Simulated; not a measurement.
# Nudged elastic band run: Ba6Ti6H2O19

The input (input.yaml):

```yaml
crystal:
  lattice:
    - [6.933702, 0.0, 0.0]
    - [0.0, 5.6903, 0.0]
    - [0.0, 0.0, 20.990445]
  atoms:
    - { symbol: Ba, position: [0.0, 0.0, 0.0476407] }
    - { symbol: Ti, position: [0.5, 0.9876, 0.0476407] }
    - { symbol: O, position: [0.68433589, -0.00520535, 0.10034039] }
    - { symbol: O, position: [0.99758746, 0.75955982, 0.15968112] }
    - { symbol: O, position: [0.3370855, 0.75146, 0.0854425] }
    - { symbol: Ba, position: [0.64983201, 0.49565907, 0.13452011] }
    - { symbol: Ti, position: [0.13060485, 0.49855132, 0.12355147] }
    - { symbol: O, position: [0.0, 0.5126, 0.0476407] }
    - { symbol: O, position: [0.3281128, 0.25146, 0.0875245] }
    - { symbol: O, position: [-0.01001289, 0.24797315, 0.15916158] }
    - { symbol: Ba, position: [0.32388155, 4.861e-05, 0.21141315] }
    - { symbol: Ti, position: [0.83381993, 0.9983216, 0.21526599] }
    - { symbol: O, position: [0.9903199, 0.00064132, 0.28218049] }
    - { symbol: O, position: [0.33473587, 0.74704964, 0.32144955] }
    - { symbol: O, position: [0.66602975, 0.75593059, 0.23513555] }
    - { symbol: Ba, position: [0.99716949, 0.49974734, 0.28736714] }
    - { symbol: Ti, position: [0.46848011, 0.49997572, 0.28750756] }
    - { symbol: O, position: [0.3264894, 0.50133032, 0.20528839] }
    - { symbol: O, position: [0.66426947, 0.23985036, 0.23539841] }
    - { symbol: O, position: [0.33405802, 0.25321293, 0.32143135] }
    - { symbol: Ba, position: [0.65365652, -6.172e-05, 0.37372434] }
    - { symbol: Ti, position: [0.15857058, 1.00011232, 0.37934827] }
    - { symbol: O, position: [0.32858906, -0.00121296, 0.43947791] }
    - { symbol: O, position: [0.67807669, 0.72346947, 0.47500859] }
    - { symbol: O, position: [1.01048173, 0.73933198, 0.40278403] }
    - { symbol: Ba, position: [0.33533069, 0.50123348, 0.46375161] }
    - { symbol: Ti, position: [0.80580266, 0.49956347, 0.43288057] }
    - { symbol: O, position: [0.66916989, 0.49991141, 0.35444416] }
    - { symbol: O, position: [1.01084993, 0.26097164, 0.40329446] }
    - { symbol: O, position: [0.6756216, 0.27736385, 0.47489767] }
    - { symbol: O, position: [0.61177506, -0.00033874, 0.58308357] }
    - { symbol: H, position: [0.63948416, -0.12974691, 0.55335912] }
    - { symbol: H, position: [0.63760064, 0.1295609, 0.55337033] }
basis:
  ecutwfc: 420.0
kpoints:
  mp_grid: { grid: [2, 2, 1] }
hamiltonian:
  xc: pbe
  dispersion: d3bj
  pseudopotentials: { kind: paw, paw: { folder: soft_1 } }
scf:
  occupations: { method: gaussian, width: 0.02 }
  lower_state_search: "off"
neb:
  images: 5
  f_tol: 0.03
  initial_path: idpp
  max_iterations: 39
  constraints: [{ sites: [0, 1, 4, 7, 8] }]
  final_atoms:
    - { symbol: Ba, position: [0.0, 0.0, 0.04764072] }
    - { symbol: Ti, position: [0.49999996, 0.9876, 0.04764072] }
    - { symbol: O, position: [0.68360518, -0.0029184, 0.10403832] }
    - { symbol: O, position: [1.00528199, 0.75937457, 0.16175965] }
    - { symbol: O, position: [0.33708543, 0.75146, 0.0854425] }
    - { symbol: Ba, position: [0.66924663, 0.49759138, 0.12949914] }
    - { symbol: Ti, position: [0.15196712, 0.49999969, 0.11501983] }
    - { symbol: O, position: [0.0, 0.5126, 0.04764072] }
    - { symbol: O, position: [0.32811274, 0.25146, 0.08752447] }
    - { symbol: O, position: [-0.00054744, 0.25107592, 0.16126162] }
    - { symbol: Ba, position: [0.34334262, 0.00250013, 0.2051339] }
    - { symbol: Ti, position: [0.86004298, 1.00147056, 0.20995596] }
    - { symbol: O, position: [1.01197913, 0.00322589, 0.27965747] }
    - { symbol: O, position: [0.35564635, 0.75092391, 0.32258503] }
    - { symbol: O, position: [0.67952887, 0.75475631, 0.23883664] }
    - { symbol: Ba, position: [1.0206734, 0.50320552, 0.27882154] }
    - { symbol: Ti, position: [0.49987062, 0.50273908, 0.27857533] }
    - { symbol: O, position: [0.34814766, 0.50358371, 0.20703863] }
    - { symbol: O, position: [0.67747206, 0.24719075, 0.23919752] }
    - { symbol: O, position: [0.3548123, 0.25511624, 0.32263003] }
    - { symbol: Ba, position: [0.68844269, 0.00171864, 0.36026918] }
    - { symbol: Ti, position: [0.20355635, 1.00802833, 0.37045619] }
    - { symbol: O, position: [0.36155547, 0.00128631, 0.43628312] }
    - { symbol: O, position: [0.71721167, 0.70136095, 0.48460997] }
    - { symbol: O, position: [1.02788833, 0.74535022, 0.40114381] }
    - { symbol: Ba, position: [0.36692238, 0.52116462, 0.4431388] }
    - { symbol: Ti, position: [0.86031633, 0.50167206, 0.42667858] }
    - { symbol: O, position: [0.69165815, 0.50072269, 0.36063777] }
    - { symbol: O, position: [1.03200108, 0.2611811, 0.40002222] }
    - { symbol: O, position: [0.75254099, 0.22047546, 0.47662368] }
    - { symbol: O, position: [0.58530157, 0.23141462, 0.52038821] }
    - { symbol: H, position: [0.76323387, 0.85877553, 0.49551697] }
    - { symbol: H, position: [0.50468209, 0.1058218, 0.50009397] }
  order_check: true
```

Run as:

```bash
$ dft run input.yaml --threads 4 --pin off --max-ram 10240MiB --backend cpu --events-out ev --progress --plain --runs-dir out
```

Output, in part (warnings, iteration lines):

```
NEB end point (image 0): max|allowed force component| = 1.585e-2 eV/Å (the criterion of neb.relax_end_points is 1.000e-2)
NEB end point (image 6): max|allowed force component| = 1.929e-2 eV/Å (the criterion of neb.relax_end_points is 1.000e-2)
NEB iter   1: max|band force component| = 5.408e0 eV/Å  barrier→ = 6.9366 eV  barrier← = 6.0843 eV  Δτ_max = 0.2000 Å  (255 SCF iters)
NEB iter   2: max|band force component| = 5.576e0 eV/Å  barrier→ = 6.0132 eV  barrier← = 5.1609 eV  Δτ_max = 0.2000 Å  (146 SCF iters)
NEB iter   3: max|band force component| = 1.009e1 eV/Å  barrier→ = 5.2746 eV  barrier← = 4.4223 eV  Δτ_max = 0.1037 Å  (111 SCF iters)
NEB iter   4: max|band force component| = 3.677e0 eV/Å  barrier→ = 4.6970 eV  barrier← = 3.8447 eV  Δτ_max = 0.1038 Å  (151 SCF iters)
NEB iter   5: max|band force component| = 3.705e0 eV/Å  barrier→ = 4.5122 eV  barrier← = 3.6599 eV  Δτ_max = 0.2000 Å  (136 SCF iters)
NEB iter   6: max|band force component| = 2.546e0 eV/Å  barrier→ = 4.2856 eV  barrier← = 3.4333 eV  Δτ_max = 0.2000 Å  (132 SCF iters)
NEB iter   7: max|band force component| = 3.909e0 eV/Å  barrier→ = 3.9278 eV  barrier← = 3.0755 eV  Δτ_max = 0.1026 Å  (139 SCF iters)
NEB iter   8: max|band force component| = 2.421e0 eV/Å  barrier→ = 3.5475 eV  barrier← = 2.6952 eV  Δτ_max = 0.2000 Å  (128 SCF iters)
[... lines left out ...]
Error: NEB band did not converge after 39 iterations: max|band force component| = 6.16e-2 eV/Å (threshold 3.0e-2); raise `neb.max_iterations` in a new run, which can start from the last band evaluated (`neb.initial_path`, with `crystal.atoms` and `neb.final_atoms` set to its first and last images), …
```

It did not converge within its limit. The band didn't meet its force threshold, so its energies are provisional: the largest band force was still 0.06 eV/Å, and over the last iterations the top stayed at 1.20 eV. Neighbouring images lie up to 2.4 Å apart, so the band is torn or far too coarse. Inner images lie below an end point, which means an intermediate or an end that isn't the lowest structure nearby. Limits of this set-up: coarse k mesh, slab without dipole correction, a typed lattice constant that wasn't relaxed here.

Final band (atoms are numbered from 1 in the order of the input):

```tsv
image	path coordinate (Å)	energy (eV)	Ba26–O30 (Å)	O31–H32 (Å)	O24–H32 (Å)
0	0.00	0.00	2.69	0.98	1.86
1	2.40	-0.15	2.95	0.98	2.77
2	4.80	-0.09	2.89	0.97	3.75
3	7.20	-0.14	2.91	0.98	2.12
4	9.60	1.19	3.23	2.11	0.97
5	10.62	1.00	3.36	2.97	0.97
6	11.64	0.85	3.25	2.51	0.98
```

Run time: 60 min on 4 threads of Arm Neoverse V2, with other jobs on the host, peak memory 4.7 GiB.
